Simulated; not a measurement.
# MoS2: response to strain, part 2 of 2

Aim: deform MoS2 (equal xx and yy strain of -2 %) and compute stress, forces and field gradients with LAPW, PAW and all-electron datasets made for the crystal.

DFT LDA; a database cell (COD). «Crystal datasets» are all-electron PAW datasets made for this crystal. The steps go on from the part before.

## Step 5: Datasets made for this crystal

input.yaml reads:

```yaml
crystal:
  lattice:
    - [3.0977815696, 0.0, 0.0]
    - [-1.5488907848, 2.6827575346, 0.0]
    - [0.0, 0.0, 12.295]
  atoms:
    - { symbol: Mo, position: [0.3333333333, 0.6666666667, 0.25] }
    - { symbol: Mo, position: [0.6666666667, 0.3333333333, 0.75] }
    - { symbol: S, position: [0.3333333333, 0.6666666667, 0.6275] }
    - { symbol: S, position: [0.6666666667, 0.3333333333, 0.1275] }
    - { symbol: S, position: [0.3333333333, 0.6666666667, 0.8725] }
    - { symbol: S, position: [0.6666666667, 0.3333333333, 0.3725] }
kpoints:
  mp_grid: { grid: [10, 10, 3] }
scf:
  occupations: { method: fermi_dirac, width: 0.03 }
hamiltonian:
  xc: lda
  pseudopotentials: { kind: all_electron, datasets: crystal }
output:
  forces: true
  stress: true
  eigenvalues: true
  efg: { contact_densities: true }
```

Run with:

```bash
$ dft run input.yaml --threads 2 --pin off --max-ram 8192MiB --backend cpu --events-out ev --progress --plain --runs-dir out
```

The log of the run:

```text
hamiltonian.pseudopotentials.datasets: crystal makes datasets for this crystal and solves the spheres of its atoms anew in each pass: cutoff 300.0 eV, the density's 1200.0 eV; for an error of 0.50 meV an atom under PBE, 3.0 meV for the cell; an energy difference from a run of another recipe may be off by several times the error for the cell, under r2SCAN by more, where some 0.1 meV an atom stays at smaller errors; S in spheres of 1.053 Å, 6 of its electrons in bands; Mo in spheres of 1.275 Å, 14 of its electrons in bands
band count auto-derived: 37 (N_el = 52.0; filled up to band 26; 32 by the electrons, moments and atoms)
Mo: output.efg is read without spin–orbit coupling, which moves field gradients at and beside such atoms by some per cent and up to a factor of two; PAW files take it under magnetization.noncollinear and magnetization.spin_orbit
Engine: dft
Pseudopotentials: kind: all_electron
Pseudopotential: Mo, paw, valence charge 14, recommended cutoff 300 eV (normal), Koelling and Harmon's equation, gaussian nucleus
Pseudopotential: S, paw, valence charge 6, recommended cutoff 300 eV (normal), Koelling and Harmon's equation, gaussian nucleus
Functional definition: SPW92
  exchange = slater_x
  correlation = pw_c
Crystal: 6 atoms, lattice volume = 102.179 Å³
Basis set: ecut = 300 eV, 1241 PW (Γ)
Bands: 37, of which v1, the nominal top of the filled ones, is band 26 counted from 1 (25 counted from 0)
Symmetry: 24 space group operations
Space group: P63/mmc (ITA 194), of the structure as read, at distance tolerance 4.7e-5 Å
k-points: 28 of 300
Non-local potential: Mo, projectors of the file, l = 0: 2, l = 1: 2, l = 2: 2
Non-local potential: S, projectors of the file, l = 0: 1, l = 1: 1, l = 2: 2
PAW form: soft (Blöchl's): semilocal exchange-correlation on the pseudo side does not see the compensation charge
PAW one-centre angular grid: Mo, 590 points (default); XC on its mesh's 1859 points in the sphere
PAW one-centre angular grid: S, 110 points (default); XC on its mesh's 1899 points in the sphere
Initial density: superposition of atomic densities (neutral atoms: chi_scale 0, normalization atom)
Initial wavefunctions: pseudopotential atomic-orbital guess
Functional: x = slater, c = lda
iter 1 solved again at ethr=2.30e-2 eV; its pass at ethr=1.00e-1 eV (dr2=1.20e1 eV) is discarded
SCF iter   1: F=—  HF=-263459.204521 eV  |F-HF|=—  |Δ(HF+E_count)|=         —  Δρ=9.25e-2  dr2=1.21e1  ethr=2.30e-2  ⟨swp⟩=2.3  Hψ=5430  notcnv=0
preconditioner: auto → Resta (q_TF=auto, 2.438 Å⁻¹)  ε∞=5.4  [insulator: Δε(μ)=0.905 eV  Ē_g=10.463 eV  σ=0.030 eV  W_gap=1.00  n_scr=26 (ndim 8)  ℏωp=22.0 eV  f_vac=0.004  D(μ)=0.00/eV (n_scr^D=0)  ε∞_Penn≈5.4]
SCF iter   2: F=—  HF=-263456.632021 eV  |F-HF|=—  |Δ(HF+E_count)|=    2.57e0  Δρ=2.66e-2  dr2=1.22e0  ethr=2.30e-2  ⟨swp⟩=3.0  Hψ=2310  notcnv=0  defer=1
SCF iter   3: F=—  HF=-263456.370702 eV  |F-HF|=—  |Δ(HF+E_count)|=   2.61e-1  Δρ=1.38e-2  dr2=2.34e-1  ethr=2.34e-3  ⟨swp⟩=3.4  Hψ=2267  notcnv=0  defer=5
SCF iter   4: F=—  HF=-263456.321870 eV  |F-HF|=—  |Δ(HF+E_count)|=   4.88e-2  Δρ=4.16e-3  dr2=2.49e-2  ethr=4.49e-4  ⟨swp⟩=4.1  Hψ=3182  notcnv=0  defer=8
iter 5 solved again at ethr=4.79e-6 eV; its pass at ethr=4.79e-5 eV (dr2=2.49e-3 eV) is discarded
SCF iter   5: F=—  HF=-263456.321826 eV  |F-HF|=—  |Δ(HF+E_count)|=   4.34e-5  Δρ=1.32e-3  dr2=2.55e-3  ethr=4.79e-6  ⟨swp⟩=2.4  Hψ=4398  notcnv=0  defer=10
SCF iter   6: F=—  HF=-263456.321591 eV  |F-HF|=—  |Δ(HF+E_count)|=   2.35e-4  Δρ=2.55e-4  dr2=9.43e-5  ethr=4.79e-6  ⟨swp⟩=2.3  Hψ=1785  notcnv=0  defer=8
SCF iter   7: F=—  HF=-263456.321618 eV  |F-HF|=—  |Δ(HF+E_count)|=   2.68e-5  Δρ=6.86e-5  dr2=5.81e-6  ethr=1.81e-7  ⟨swp⟩=3.2  Hψ=2152  notcnv=0  defer=7
SCF iter   8: F=—  HF=-263456.321619 eV  |F-HF|=—  |Δ(HF+E_count)|=   1.38e-6  Δρ=1.92e-5  dr2=4.39e-7  ethr=1.12e-8  ⟨swp⟩=2.7  Hψ=1801  notcnv=0  defer=6
SCF iter   9: F=-263456.321619 eV  HF=-263456.321619 eV  |F-HF|=3.96e-9  |Δ(HF+E_count)|=   2.65e-7  Δρ=4.30e-6  dr2=2.82e-8  ethr=8.45e-10  ⟨swp⟩=3.2  Hψ=1900  notcnv=0  defer=5
SCF 1 converged in 9 iterations: F = -263456.321608 eV  dr2 = 2.82e-8
  Residual-converged pass: ⟨swp⟩=3.8  Hψ=2457  notcnv=0  max |occ|·‖R‖ = 6.6e-6 eV (tolerance 6.7e-6 eV)  dr2=2.80e-8  dr2_onsite=9.36e-9  max |Δocc| = 7.9e-12
SCF converged after 9 iterations
Free energy (F): -263456.321608 eV
Harris-Foulkes:  -263456.321608 eV  (|F-HF|=3.96e-9)
Internal energy: -263456.321608 eV  (E = F + TS)
E sigma→0 (E₀):  -263456.321608 eV
Past the cutoff: the bands carry plane waves up to 1.75 times it, of which those up to 1.5 times it add -0.000251 eV an atom, each by itself; the spheres take 0.000165 eV an atom off the energy for waves past 1.75 times it
By the cutoff:   a pressure is off by up to 0.006 GPa (1.2 times the spheres' own share and the shells' term, over an atom's volume, and 0.004 GPa: a bound that held against runs at twice the plane waves)
Past the cutoffs: a stress includes 0.0006 GPa for waves and charges beyond them, in addition to the slope of what the spheres take
In the spheres:  the bands' charges fall short by 8.1e-8 e at most (sound up to 1e-3)
Fermi energy:    13.325973 eV
--- Per-component energies (eV) ---
  The terms above E_closure are by the made datasets' own strengths, without shells solved beside the bands.
--- Forces (eV/Å), atoms counted from 1 ---
  atom   1  Mo    -0.00000000     0.00000000     0.00000000
  atom   2  Mo     0.00000000    -0.00000000    -0.00000000
  atom   3  S      0.00000000     0.00000000    -1.25807609
  atom   4  S      0.00000000    -0.00000000    -1.25807609
  atom   5  S     -0.00000000     0.00000000     1.25807609
  atom   6  S     -0.00000000    -0.00000000     1.25807609
  max |Σ_I F_I| component: 4.44e-16 eV/Å
--- Stress (GPa, compression-positive) ---
        6.671863       0.000000      -0.000000
        0.000000       6.671863      -0.000000
       -0.000000      -0.000000      10.859871
  P = ⅓ Tr σ = 8.0679 GPa (80.679 kbar)
--- PAW observables at the nuclei: V_zz in 10²¹ V/m², potentials from the cell's mean, atoms counted from 1 ---
  atom   1  Mo V_zz =    -9.085246   η = 0.0000   by run symmetry: allowed
            electrostatic potential = -6348.458586 V   contact ρ = 592756.879655 e/Å³
  atom   2  Mo V_zz =    -9.085246   η = 0.0000   by run symmetry: allowed
            electrostatic potential = -6348.458586 V   contact ρ = 592756.879655 e/Å³
  atom   3  S  V_zz =    -6.299471   η = 0.0000   by run symmetry: allowed
            electrostatic potential = -1634.459683 V   contact ρ = 19624.950258 e/Å³
  atom   4  S  V_zz =    -6.299471   η = 0.0000   by run symmetry: allowed
            electrostatic potential = -1634.459683 V   contact ρ = 19624.950258 e/Å³
  atom   5  S  V_zz =    -6.299471   η = 0.0000   by run symmetry: allowed
            electrostatic potential = -1634.459683 V   contact ρ = 19624.950258 e/Å³
  atom   6  S  V_zz =    -6.299471   η = 0.0000   by run symmetry: allowed
            electrostatic potential = -1634.459683 V   contact ρ = 19624.950258 e/Å³
--- Band table (eV; the first three rows and the last of 28) ---
  k-point 0: bands = ["-48.4873", "-48.4873", "-22.7826", "-22.7825", "-22.4667", "-22.4667", "-22.4667", "-22.4667", "-2.5563", "-2.3405", "-1.0544", "-0.6617", "5.5180", "6.4410", "9.1397", "9.1397", "9.1476", "9.1476", "9.2555", "10.4062", "10.4062", "10.4388", "10.4388", "11.5096", "11.5681", "12.8925", "15.0987", "15.0987", "15.1130", "15.1130", "15.4563", "15.4563", "15.6030"]
  k-point 1: bands = ["-48.4873", "-48.4873", "-22.7825", "-22.7825", "-22.4667", "-22.4667", "-22.4667", "-22.4667", "-2.5101", "-2.4038", "-0.9490", "-0.7543", "5.7111", "6.1600", "9.1416", "9.1416", "9.1456", "9.1456", "9.6873", "10.4143", "10.4143", "10.4306", "10.4306", "10.5932", "12.2930", "12.7464", "15.1002", "15.1002", "15.1069", "15.1069", "15.4951", "15.4951", "15.5680"]
  k-point 2: bands = ["-48.4820", "-48.4820", "-22.7722", "-22.7721", "-22.5181", "-22.5181", "-22.4781", "-22.4781", "-2.3859", "-2.1713", "-0.9861", "-0.6119", "5.6987", "6.6130", "8.8090", "8.8255", "8.8652", "9.3170", "9.3305", "9.8232", "10.1497", "10.1873", "10.6429", "11.5833", "11.7640", "12.6003", "14.9142", "14.9786", "15.0566", "15.2428", "15.2622", "15.3738", "15.4172"]
  k-point 27: bands = ["-48.4249", "-48.4249", "-22.8814", "-22.8814", "-22.7628", "-22.7628", "-22.6608", "-22.6608", "-0.0211", "-0.0064", "0.0331", "0.0470", "6.1616", "6.2230", "6.8047", "6.8805", "7.9337", "7.9596", "8.3143", "8.3742", "8.9793", "9.1480", "9.9951", "10.1649", "11.8343", "11.9098", "14.0197", "14.0516", "15.0387", "15.5003", "15.8669", "15.9583", "17.3562"]
```

It took 8.9 s on 2 threads of Intel Xeon Platinum 8488C (Sapphire Rapids), shared host; peak memory 0.76 GiB.

Read from it: pressure 8.07 GPa; gap on the k mesh 0.92 eV; largest force 1.258 eV/Å; Vzz Mo1 -9.09 (η = 0.00), S3 -6.30 (η = 0.00) (10²¹ V/m²).

## Step 6: Side by side

Stress (GPa, compression positive):

| method | xx | yy | zz | yz | xz | xy |
| --- | --- | --- | --- | --- | --- | --- |
| LAPW | 6.68 | 6.68 | 10.86 | 0.00 | 0.00 | 0.00 |
| PAW | 6.61 | 6.61 | 10.80 | 0.00 | 0.00 | 0.00 |
| crystal datasets | 6.67 | 6.67 | 10.86 | 0.00 | 0.00 | 0.00 |

Forces (eV/Å):

| atom | LAPW x | LAPW y | LAPW z | PAW x | PAW y | PAW z | crystal datasets x | crystal datasets y | crystal datasets z |
| --- | --- | --- | --- | --- | --- | --- | --- | --- | --- |
| Mo1 | 0.000 | 0.000 | 0.000 | 0.000 | 0.000 | 0.000 | 0.000 | 0.000 | 0.000 |
| Mo2 | 0.000 | 0.000 | 0.000 | 0.000 | 0.000 | 0.000 | 0.000 | 0.000 | 0.000 |
| S3 | 0.000 | 0.000 | -1.258 | 0.000 | 0.000 | -1.252 | 0.000 | 0.000 | -1.258 |
| S4 | 0.000 | 0.000 | -1.258 | 0.000 | 0.000 | -1.252 | 0.000 | 0.000 | -1.258 |
| S5 | 0.000 | 0.000 | 1.258 | 0.000 | 0.000 | 1.252 | 0.000 | 0.000 | 1.258 |
| S6 | 0.000 | 0.000 | 1.258 | 0.000 | 0.000 | 1.252 | 0.000 | 0.000 | 1.258 |

```
          method  pressure (GPa)  gap on the k mesh (eV)  largest force (eV/Å)  Vzz Mo1 (10²¹ V/m²)  Vzz S3 (10²¹ V/m²)  SCF cycles, all passes
            LAPW            8.07                    0.92                 1.258                    –                   –                      10
             PAW            8.00                    0.92                 1.252                -8.99               -6.29                       7
crystal datasets            8.07                    0.92                 1.258                -9.09               -6.30                       9
```

## Step 7: Summary of results

The summary covers parts 1 to 2.

| quantity | value |
| --- | --- |
| pressure | LAPW 8.07, PAW 8.00, crystal datasets 8.07 GPa |
| largest shear or deviatoric stress (LAPW) | 2.79 GPa |

What this shows: The largest part of the stress beyond the pressure is 2.79 GPa in size, in the zz component; the atoms are carried along and not relaxed. No run of the undeformed cell stands beside it, so the pressure holds what the given cell had before the change. PAW: stress within 0.07 GPa of LAPW, forces within 6 meV/Å. Crystal datasets: stress within 0.01 GPa of LAPW, forces within 1 meV/Å.
